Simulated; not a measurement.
**Al2O3: a line through a two-coordinate scan**

How does the energy of Al₂O₃ (P-6m2, No. 187; 5 atoms in the cell) vary with amplitude of mode 1 (21i cm⁻¹), at normal strain along x = 4.67 %?

Program: an electronic-structure code. Level of theory: DFT PBE+D3(BJ), scalar-relativistic, plane waves, PAW. These are calculated values, not measurements.

11 further runs of the same task are left out: 11 set aside as unsound or not needed.

## 1. The structure to begin with

The structure is hexagonal, space group P-6m2 (No. 187). Conventional cell: a = 2.867 Å, b = 2.867 Å, c = 7.296 Å, α = 90.00°, β = 90.00°, γ = 120.00°. Al (site symmetry 3m) is surrounded by 6 O at 1.79 to 2.16 Å. Around O (site symmetry 3m) lie 3 Al at 1.79 Å. O (site symmetry -6m2) has 6 Al at 2.16 Å as nearest neighbours.

Structure file:

```cif
data_structure
_symmetry_space_group_name_H-M 'P-6m2'
_symmetry_Int_Tables_number 187
_cell_length_a 2.8672
_cell_length_b 2.8672
_cell_length_c 7.2958
_cell_angle_alpha 90.000
_cell_angle_beta 90.000
_cell_angle_gamma 120.000
_cell_volume 51.94
loop_
_atom_site_label
_atom_site_type_symbol
_atom_site_symmetry_multiplicity
_atom_site_Wyckoff_symbol
_atom_site_fract_x
_atom_site_fract_y
_atom_site_fract_z
_atom_site_occupancy
Al1 Al 2 g 0.00000 0.00000 0.19076 1
O1 O 2 h 0.33333 0.66667 0.28412 1
O2 O 1 e 0.66667 0.33333 0.00000 1
```

It goes back to an entry of the Materials Project, which need not be the stable form.

It is the result of an earlier relaxation at this level (volume 10.39 Å³/atom; gap on the mesh: 4.58 eV).

## 2. What is varied

The energy is mapped over a normal mode and a strain (zone-centre modes of the cell shown) (x along [1 0 0], y along [1 2 0], z along [0 0 1] of the conventional cell).

- amplitude of mode 1 (21i cm⁻¹), largest displacement in the unstrained cell: 11 values from −0.234 to 0.234 Å
- normal strain along x: 7 values from −7.00 to 7.00 %

Nothing else is relaxed (the pattern is fixed in fractional coordinates). Energies count from the relaxed high-symmetry cell. Points are written as (first, second).

The modes come from a phonon run on the reference cell, made beforehand.

The patterns, per unit of each coordinate (Å):

| atom | x1 | y1 | z1 |
| --- | --- | --- | --- |
| Al1 | 1.000 | 0.000 | 0.000 |
| Al2 | -1.000 | 0.000 | 0.000 |
| O3 | 0.916 | 0.000 | 0.000 |
| O4 | 0.000 | 0.000 | 0.000 |
| O5 | -0.916 | 0.000 | 0.000 |

## 3. Grid point (−0.234 Å, 4.67 %)

The input, input.yaml:

```yaml
crystal:
  lattice:
    - [3.0011463633, 0.0, 0.0]
    - [-1.5005731816, 2.4831078543, 0.0]
    - [0.0, 0.0, 7.295768275]
  atoms:
    - { symbol: Al, position: [-0.0816114146, 0.0, 0.1907631348] }
    - { symbol: Al, position: [0.0816114146, 0.0, 0.8092368652] }
    - { symbol: O, position: [0.2586040934, 0.6666666667, 0.2841164479] }
    - { symbol: O, position: [0.6666666667, 0.3333333333, 0.0] }
    - { symbol: O, position: [0.4080625733, 0.6666666667, 0.7158835521] }
basis:
  ecutwfc: 520.0
kpoints:
  mp_grid: { grid: [9, 9, 4] }
hamiltonian:
  xc: pbe
  dispersion: d3bj
scf:
  occupations: { method: gaussian, width: 0.05 }
output:
  forces: true
  stress: true
  eigenvalues: true
  write_density: true
  write_potential: true
  elf: true
  volumetric_format: npy
```

Run with:

```console
$ dft run input.yaml --threads 1 --pin off --max-ram 2048MiB --backend cpu --events-out ev --progress --plain --runs-dir out
```

The log of the run:

```text
Warning: RAYON_NUM_THREADS=1 ignored (pool sized by the plan → 1); use --threads N
Engine: dft, aarch64-unknown-linux-gnu
Pseudopotentials: kind: paw
Pseudopotential: Al, paw, valence charge 3, recommended cutoff 420 eV (normal), Al.paw
Pseudopotential: O, paw, valence charge 6, recommended cutoff 420 eV (normal), O.paw
Functional definition: PBE
  parameter kappa = 0.804
  parameter beta = 0.06672455060314922
  exchange = pbe_x(kappa = kappa, mu = beta*pi^2/3)
  correlation = pbe_c(beta = beta)
Crystal: 5 atoms, lattice volume = 54.369 Å³
Basis set: ecut = 520 eV, 1495 PW (Γ), exchange–correlation on 48×48×120 points (8 copies of the dense FFT grid, shifted against one another)
Bands: 17, of which v1, the nominal top of the filled ones, is band 12 counted from 1 (11 counted from 0)
Symmetry: 2 space group operations
Space group: C2 (ITA 5), of the structure as read, at distance tolerance 3.8e-5 Å
k-points: 95 of 324 (time reversal used)
Non-local potential: Al, projectors of the file, l = 0: 2, l = 1: 2, l = 2: 1
Non-local potential: O, projectors of the file, l = 0: 2, l = 1: 2, l = 2: 1
PAW form: soft (Blöchl's): semilocal exchange-correlation on the pseudo side does not see the compensation charge
PAW one-centre angular grid: Al, 110 points (default); XC on 64 Gauss nodes
PAW one-centre angular grid: O, 110 points (default); XC on 64 Gauss nodes
Initial density: superposition of atomic densities (neutral atoms: chi_scale 0, normalization atom), corrected by the library's trained network
Initial wavefunctions: pseudopotential atomic-orbital guess
Functional: x = pbe(κ = 0.804, μ = 0.2195149727645171), c = pbe(β = 0.06672455060314922)
SCF iter   1: F=—  HF=-2784.632978 eV  |F-HF|=—  |Δ(HF+E_count)|=         —  Δρ=3.18e-3  dr2=8.77e-3  ethr=1.77e-3  ⟨swp⟩=6.3  Hψ=9870  notcnv=0
preconditioner: auto → none  [insulator: Δε(μ)=3.997 eV  Ē_g=15.736 eV  σ=0.050 eV  W_gap=1.00  n_scr=4 (ndim 8)  ℏωp=24.7 eV  f_vac=0.095  D(μ)=0.00/eV (n_scr^D=0)  ε∞_Penn≈3.5]
SCF iter   2: F=—  HF=-2784.633351 eV  |F-HF|=—  |Δ(HF+E_count)|=   3.73e-4  Δρ=3.29e-3  dr2=5.46e-3  ethr=3.65e-5  ⟨swp⟩=2.2  Hψ=3788  notcnv=0  defer=95
SCF iter   3: F=—  HF=-2784.632183 eV  |F-HF|=—  |Δ(HF+E_count)|=   1.17e-3  Δρ=9.85e-4  dr2=2.04e-4  ethr=2.28e-5  ⟨swp⟩=2.3  Hψ=2610  notcnv=0  defer=95
SCF iter   4: F=—  HF=-2784.632342 eV  |F-HF|=—  |Δ(HF+E_count)|=   1.59e-4  Δρ=3.83e-4  dr2=3.44e-5  ethr=8.50e-7  ⟨swp⟩=2.0  Hψ=2368  notcnv=0  defer=95
SCF iter   5: F=—  HF=-2784.632375 eV  |F-HF|=—  |Δ(HF+E_count)|=   3.29e-5  Δρ=8.88e-5  dr2=1.67e-6  ethr=1.43e-7  ⟨swp⟩=2.0  Hψ=2565  notcnv=0  defer=95
SCF iter   6: F=—  HF=-2784.632376 eV  |F-HF|=—  |Δ(HF+E_count)|=   1.37e-6  Δρ=2.75e-5  dr2=1.61e-7  ethr=6.96e-9  ⟨swp⟩=2.0  Hψ=2376  notcnv=0  defer=95
SCF iter   7: F=-2784.632376 eV  HF=-2784.632376 eV  |F-HF|=2.47e-9  |Δ(HF+E_count)|=   1.80e-7  Δρ=3.80e-6  dr2=3.24e-9  ethr=4.17e-10  ⟨swp⟩=13.8  Hψ=12622  notcnv=0
SCF 1 converged in 7 iterations: F = -2784.632376 eV  dr2 = 3.24e-9
SCF converged after 7 iterations
Free energy (F): -2784.632376 eV
Harris-Foulkes:  -2784.632376 eV  (|F-HF|=2.47e-9)
Internal energy: -2784.632376 eV  (E = F + TS)
E sigma→0 (E₀):  -2784.632376 eV
Fermi energy:    6.725177 eV
--- Per-component energies (eV) ---
  E_band       = -37.739339
  E_kinetic    = 582.396628
  E_local      = -1361.625889  (includes V_loc(G=0)·N_el)
  E_nonlocal   = 162.243902
  E_hartree    = 519.865757
  E_xc         = -304.273309
  E_vxc        = -345.046189  (∫ρ·V_xc dr)
  E_paw        = -1409.775199  (= ΣΔE_a)
  E_vpaw       = -115.442891  (= ΣTr[D̂ρ^β])
  E_aug_tail   = 0.002309  (compensation charges beyond the density's cutoff)
  E_ewald      = -972.539591
  E_disp       = -0.926986  (pairwise vdW)
  E_smearing   = -0.000000  (= −TS)
  E_closure    = 0.000000  (closes the sum)
  Σ components = -2784.632376   (vs F -2784.632376, Δ=0.00e0)
--- Forces (eV/Å), atoms counted from 1 ---
  atom   1  Al    -0.14655503    -0.54987873     0.42620564
  atom   2  Al     0.14655503    -0.54987873    -0.42620564
  atom   3  O      0.08305608     0.37907910    -0.37220813
  atom   4  O      0.00000000     0.34159635     0.00000000
  atom   5  O     -0.08305608     0.37907910     0.37220813
  max |Σ_I F_I| component: 2.89e-6 eV/Å
--- Stress (GPa, compression-positive) ---
      -16.282100       0.000000       0.372753
        0.000000      -5.061863      -0.000000
        0.372748      -0.000000      -1.218430
  P = ⅓ Tr σ = -7.5208 GPa (-75.208 kbar)
--- Band table (eV; the first three rows and the last of 95) ---
  k-point 0: bands = ["-14.0434", "-12.9184", "-11.9149", "-0.2773", "2.1565", "2.8969", "3.0053", "3.2526", "3.3541", "3.7724", "3.9109", "4.6598", "8.6989", "11.8158", "12.3221", "16.2537", "17.6270"]
  k-point 1: bands = ["-14.0335", "-12.9499", "-11.8901", "-0.3697", "2.4444", "2.9010", "3.0064", "3.2539", "3.3446", "3.7731", "3.9145", "4.3595", "8.9384", "11.5496", "12.3762", "16.3537", "17.8382"]
  k-point 2: bands = ["-14.0233", "-12.9805", "-11.8664", "-0.4524", "2.8204", "2.9019", "3.0111", "3.2635", "3.3306", "3.7739", "3.9182", "3.9667", "9.2009", "11.2792", "12.4073", "16.4316", "18.1179"]
  k-point 94: bands = ["-12.7753", "-12.1122", "-11.6761", "-0.5760", "-0.4217", "0.4665", "1.5558", "1.7538", "2.4047", "2.6935", "3.8650", "4.5257", "12.6081", "13.8337", "14.5765", "15.2453", "16.5885"]
```

It took 13 s on 1 thread of Arm Neoverse V2, shared host; peak memory 0.38 GiB.

Axes a, b and c in the maps are those of this run's conventional cell (a, b, c = 3.001, 4.966, 7.296 Å).

Density in a lattice plane of the grid's cell (edges 4.97 and 7.30 Å, at 0.075 of the third edge), which holds Al and O.

Values in e/Å³, 12 rows by 8 columns:
```
0.13 0.23 0.94 1.42 0.32 0.10 0.11 0.15
0.08 0.19 0.20 0.20 0.24 0.46 0.37 0.17
0.15 0.36 0.22 0.12 0.47 2.55 1.59 0.30
0.12 0.23 0.15 0.07 0.31 1.86 1.16 0.19
0.03 0.05 0.04 0.02 0.06 0.19 0.14 0.04
0.01 0.01 0.01 0.01 0.02 0.03 0.03 0.01
0.02 0.03 0.02 0.02 0.08 0.29 0.22 0.05
0.09 0.10 0.06 0.06 0.44 4.09 2.50 0.28
0.06 0.14 0.11 0.09 0.60 5.14 3.36 0.42
0.06 0.12 0.18 0.17 0.24 0.62 0.52 0.17
0.13 0.25 0.97 1.35 0.28 0.10 0.11 0.16
0.15 0.34 3.42 5.49 0.57 0.08 0.10 0.17
```
Columns run along the first of these edges and rows up along the second, over one cell in 8 and 12 even steps from the bottom left corner. Atoms in the plane (fractional): Al at (1.00, 0.19), O at (0.67, 0.28).

ELF in the same plane.

Ten even steps from ' ' (0.00) to '@' (0.85):
```
::::++%%@@@@@@@@##::      ..::::
....--++##%%@@##--..............
    ..::::----::..--++++==--..  
  ..==--::......==%%@@%%%%##--  
..++##**--..  ::##@@@@@@@@%%++  
::**##**==..  ::##@@@@@@@@%%++..
..--++==--..  ..**@@@@@@@@##--..
  ..::::..      --**%%%%##==..  
                  ..::::....    
                                
                ..::--==--..    
              ..++%%@@@@%%**--  
              ::##@@@@@@@@@@**..
    ....      --%%@@**++%%@@%%::
      ..      --%%@@##**@@@@##..
      ....    ..++%%@@@@@@%%--  
    ..::------....--++**++==..  
  ..==##%%%%%%**::  ............
::::**@@@@@@@@@@**..      ..::::
::::**@@%%**##@@##::      ..::::
```
Columns run along the first of these edges and rows up along the second, over one cell in 16 and 20 even steps from the bottom left corner. Atoms in the plane (fractional): Al at (1.00, 0.19), O at (0.67, 0.28).

Both are smooth fields of the valence electrons: close to the nuclei they are not physical.

Maxima of ELF outside the ion cores: 0.87 beside O, off the lines to its neighbours, 0.6 Å from O; 0.86 on the O–Al line, 0.7 Å from O; 0.85 in the shell around O, 0.6 Å from O.

Energy on the map's scale: 0.119 eV.

## 4. Grid point (−0.187 Å, 4.67 %)

The input, input.yaml:

```yaml
crystal:
  lattice:
    - [3.0011463633, 0.0, 0.0]
    - [-1.5005731816, 2.4831078543, 0.0]
    - [0.0, 0.0, 7.295768275]
  atoms:
    - { symbol: Al, position: [-0.0652891316, 0.0, 0.1907631348] }
    - { symbol: Al, position: [0.0652891316, 0.0, 0.8092368652] }
    - { symbol: O, position: [0.2735499414, 0.6666666667, 0.2841164479] }
    - { symbol: O, position: [0.6666666667, 0.3333333333, 0.0] }
    - { symbol: O, position: [0.3931167253, 0.6666666667, 0.7158835521] }
basis:
  ecutwfc: 520.0
kpoints:
  mp_grid: { grid: [9, 9, 4] }
hamiltonian:
  xc: pbe
  dispersion: d3bj
scf:
  occupations: { method: gaussian, width: 0.05 }
output:
  forces: true
  stress: true
  eigenvalues: true
  write_density: true
  write_potential: true
  elf: true
  volumetric_format: npy
```

Run with:

```console
$ dft run input.yaml --threads 1 --pin off --max-ram 2048MiB --backend cpu --events-out ev --progress --plain --runs-dir out
```

The log of the run (excerpt; [...] marks lines left out):

```text
[...]
SCF converged after 7 iterations
Free energy (F): -2784.624992 eV
[...]
E sigma→0 (E₀):  -2784.624992 eV
Fermi energy:    6.726059 eV
[...]
--- Forces (eV/Å), atoms counted from 1 ---
  atom   1  Al    -0.13968003    -0.54856970     0.41915759
  atom   2  Al     0.13968003    -0.54856970    -0.41915759
  atom   3  O      0.06766384     0.35543524    -0.39911009
  atom   4  O      0.00000000     0.38626794     0.00000000
  atom   5  O     -0.06766384     0.35543524     0.39911009
[...]
--- Stress (GPa, compression-positive) ---
      -16.970454       0.000000       0.151345
        0.000000      -5.315990      -0.000000
        0.151340      -0.000000      -1.472170
  P = ⅓ Tr σ = -7.9195 GPa (-79.195 kbar)
--- Band table (eV; the first three rows and the last of 95) ---
  k-point 0: bands = ["-14.0329", "-12.9140", "-11.9099", "-0.2558", "2.1557", "2.8943", "3.0329", "3.2396", "3.3644", "3.7723", "3.9177", "4.6628", "8.6975", "11.7909", "12.3569", "16.2561", "17.7302"]
[...]
```

Wall time 13 s (1 thread of Arm Neoverse V2, shared host); peak memory 0.38 GiB.

Axes a, b and c in the maps are those of this run's conventional cell (a, b, c = 3.001, 4.966, 7.296 Å).

Density in a lattice plane of the grid's cell (edges 4.97 and 7.30 Å, at 0.060 of the third edge), which holds Al and O.

Values in e/Å³, 12 rows by 8 columns:
```
0.13 0.25 1.00 1.50 0.31 0.10 0.11 0.14
0.07 0.17 0.19 0.19 0.24 0.51 0.41 0.17
0.11 0.27 0.17 0.11 0.51 3.26 2.03 0.34
0.11 0.17 0.11 0.06 0.35 2.43 1.49 0.22
0.03 0.04 0.03 0.02 0.07 0.22 0.16 0.05
0.01 0.01 0.01 0.01 0.02 0.03 0.03 0.01
0.02 0.02 0.02 0.02 0.08 0.29 0.22 0.05
0.08 0.10 0.06 0.05 0.44 4.17 2.55 0.28
0.06 0.13 0.10 0.09 0.61 5.21 3.42 0.42
0.05 0.12 0.18 0.17 0.24 0.62 0.53 0.17
0.13 0.26 1.02 1.44 0.29 0.10 0.11 0.15
0.15 0.36 3.70 5.91 0.59 0.07 0.09 0.15
```
Columns run along the first of these edges and rows up along the second, over one cell in 8 and 12 even steps from the bottom left corner. Atoms in the plane (fractional): Al at (1.00, 0.19), O at (0.67, 0.28).

ELF in the same plane.

Values, 12 rows by 8 columns:
```
0.13 0.41 0.76 0.82 0.40 0.07 0.07 0.15
0.01 0.11 0.15 0.18 0.21 0.62 0.55 0.15
0.04 0.46 0.23 0.07 0.68 0.79 0.80 0.51
0.11 0.37 0.20 0.04 0.64 0.84 0.82 0.43
0.03 0.09 0.05 0.01 0.26 0.64 0.56 0.12
0.00 0.00 0.00 0.00 0.01 0.01 0.01 0.01
0.02 0.02 0.01 0.01 0.34 0.72 0.65 0.19
0.06 0.08 0.04 0.04 0.69 0.78 0.83 0.60
0.01 0.06 0.07 0.06 0.69 0.60 0.77 0.64
0.03 0.05 0.18 0.17 0.20 0.63 0.62 0.14
0.11 0.50 0.79 0.80 0.33 0.06 0.07 0.15
0.18 0.55 0.75 0.57 0.69 0.04 0.06 0.18
```
Columns run along the first of these edges and rows up along the second, over one cell in 8 and 12 even steps from the bottom left corner. Atoms in the plane (fractional): Al at (1.00, 0.19), O at (0.67, 0.28).

Both are smooth fields of the valence electrons: close to the nuclei they are not physical.

Maxima of ELF outside the ion cores: 0.87 beside O, off the lines to its neighbours, 0.6 Å from O; 0.86 on the O–Al line, 0.7 Å from O; 0.85 in the shell around O, 0.6 Å from O.

On the map this point reads 0.127 eV.

## 5. Point (−0.140 Å, 4.67 %)

The input, input.yaml:

```yaml
crystal:
  lattice:
    - [3.0011463633, 0.0, 0.0]
    - [-1.5005731816, 2.4831078543, 0.0]
    - [0.0, 0.0, 7.295768275]
  atoms:
    - { symbol: Al, position: [-0.0489668487, 0.0, 0.1907631348] }
    - { symbol: Al, position: [0.0489668487, 0.0, 0.8092368652] }
    - { symbol: O, position: [0.2884957894, 0.6666666667, 0.2841164479] }
    - { symbol: O, position: [0.6666666667, 0.3333333333, 0.0] }
    - { symbol: O, position: [0.3781708773, 0.6666666667, 0.7158835521] }
basis:
  ecutwfc: 520.0
kpoints:
  mp_grid: { grid: [9, 9, 4] }
hamiltonian:
  xc: pbe
  dispersion: d3bj
scf:
  occupations: { method: gaussian, width: 0.05 }
output:
  forces: true
  stress: true
  eigenvalues: true
```

Run with:

```console
$ dft run input.yaml --threads 1 --pin off --max-ram 2048MiB --backend cpu --events-out ev --progress --plain --runs-dir out
```

The log of the run (excerpt; [...] marks lines left out):

```text
Warning: RAYON_NUM_THREADS=1 ignored (pool sized by the plan → 1); use --threads N
[...]
[... 4 set-up lines as earlier in the session ...]
[...]
Crystal: 5 atoms, lattice volume = 54.369 Å³
Basis set: ecut = 520 eV, 1495 PW (Γ), exchange–correlation on 48×48×120 points (8 copies of the dense FFT grid, shifted against one another)
Bands: 17, of which v1, the nominal top of the filled ones, is band 12 counted from 1 (11 counted from 0)
[... 2 set-up lines as earlier in the session ...]
k-points: 95 of 324 (time reversal used)
[...]
SCF iter   1: F=—  HF=-2784.618777 eV  |F-HF|=—  |Δ(HF+E_count)|=         —  Δρ=3.30e-3  dr2=1.06e-2  ethr=1.77e-3  ⟨swp⟩=6.3  Hψ=9882  notcnv=0
[...]
SCF converged after 7 iterations
Free energy (F): -2784.617596 eV
[...]
E sigma→0 (E₀):  -2784.617596 eV
Fermi energy:    6.726666 eV
[...]
--- Forces (eV/Å), atoms counted from 1 ---
  atom   1  Al    -0.11828181    -0.54824138     0.41675692
  atom   2  Al     0.11828181    -0.54824138    -0.41675692
  atom   3  O      0.05142877     0.33677729    -0.42018378
  atom   4  O      0.00000000     0.42292843     0.00000000
  atom   5  O     -0.05142877     0.33677729     0.42018378
[...]
--- Stress (GPa, compression-positive) ---
      -17.526354       0.000000       0.024135
        0.000000      -5.508940      -0.000000
        0.024131      -0.000000      -1.641536
  P = ⅓ Tr σ = -8.2256 GPa (-82.256 kbar)
--- Band table (eV; the first three rows and the last of 95) ---
  k-point 0: bands = ["-14.0247", "-12.9106", "-11.9061", "-0.2387", "2.1549", "2.8921", "3.0580", "3.2261", "3.3728", "3.7722", "3.9233", "4.6654", "8.6962", "11.7713", "12.3844", "16.2582"]
[...]
```

Wall time 9.2 s (1 thread of Arm Neoverse V2, shared host); peak memory 0.39 GiB.

Energy on the map's scale: 0.134 eV.

## 6. Changing settings: dr2_threshold 1.0e-08, accuracy high, ecutwfc left out

Changes to input.yaml since step 5:

```diff
@@ -11,4 +11,2 @@
     - { symbol: O, position: [0.3781708773, 0.6666666667, 0.7158835521] }
-basis:
-  ecutwfc: 520.0
 kpoints:
@@ -20,5 +18,7 @@
   occupations: { method: gaussian, width: 0.05 }
+  convergence: { dr2_threshold: 1.0e-08 }
 output:
   forces: true
+  eigenvalues: true
   stress: true
-  eigenvalues: true
+accuracy: high
```

Run with:

```console
$ dft run input.yaml --threads 1 --pin off --max-ram 2048MiB --backend cpu --events-out ev --progress --plain --runs-dir out
```

The log of the run (excerpt; [...] marks lines left out):

```text
Warning: output.stress: scf.convergence.dr2_threshold = 1e-8 eV is looser than the 5e-10 eV advised for a printed stress (1e-10 eV for each atom of the cell: 5). What an SCF threshold leaves in a stress goes as its square root, and in the free energy as the threshold itself, and one [...]
Warning: RAYON_NUM_THREADS=1 ignored (pool sized by the plan → 1); use --threads N
[...]
[... 4 set-up lines as earlier in the session ...]
[...]
Crystal: 5 atoms, lattice volume = 54.369 Å³
Basis set: ecut = 420 eV, 1045 PW (Γ), exchange–correlation on 50×48×120 points (8 copies of the dense FFT grid, shifted against one another)
Bands: 17, of which v1, the nominal top of the filled ones, is band 12 counted from 1 (11 counted from 0)
[... 2 set-up lines as earlier in the session ...]
[...]
SCF iter   1: F=—  HF=-2784.602363 eV  |F-HF|=—  |Δ(HF+E_count)|=         —  Δρ=3.17e-3  dr2=1.05e-2  ethr=1.77e-3  ⟨swp⟩=6.3  Hψ=9831  notcnv=0
[...]
SCF iter   7: F=-2784.601110 eV  HF=-2784.601110 eV  |F-HF|=3.17e-9  |Δ(HF+E_count)|=   2.40e-7  Δρ=3.53e-6  dr2=3.21e-9  ethr=4.17e-11  ⟨swp⟩=4.6  Hψ=8139  notcnv=0
[...]
SCF converged after 7 iterations
Free energy (F): -2784.601110 eV
[...]
E sigma→0 (E₀):  -2784.601110 eV
Fermi energy:    6.726021 eV
[...]
--- Forces (eV/Å), atoms counted from 1 ---
  atom   1  Al    -0.11835701    -0.54801825     0.41686474
  atom   2  Al     0.11835701    -0.54801825    -0.41686474
  atom   3  O      0.05165475     0.33631253    -0.41987722
  atom   4  O      0.00000000     0.42341149     0.00000000
  atom   5  O     -0.05165475     0.33631253     0.41987722
[...]
--- Stress (GPa, compression-positive) ---
      -17.545949       0.000000       0.027116
        0.000000      -5.529762      -0.000000
        0.027112      -0.000000      -1.635816
  P = ⅓ Tr σ = -8.2372 GPa (-82.372 kbar)
--- Band table (eV; the first three rows and the last of 95) ---
  k-point 0: bands = ["-14.0260", "-12.9120", "-11.9077", "-0.2387", "2.1548", "2.8918", "3.0573", "3.2256", "3.3717", "3.7717", "3.9224", "4.6652", "8.6951", "11.7711", "12.3833", "16.2583"]
[...]
```

Wall time 7.6 s (1 thread of Arm Neoverse V2, shared host); peak memory 0.36 GiB.

| run | ending | energy change | pressure (GPa) | gap (eV) | force (eV/Å) | cycles | time |
| --- | --- | --- | --- | --- | --- | --- | --- |
| step 5 | converged | 0 | -8.2 | 3.94 | 0.70 | 7 | 9.2 s |
| variant | converged | +3.3 meV/atom | -8.2 | 3.94 | 0.70 | 7 | 7.6 s |

Changing the convergence setting, accuracy level and cutoff moves the energy by +3.3 meV/atom.

(Part 1 of 2 ends here.)
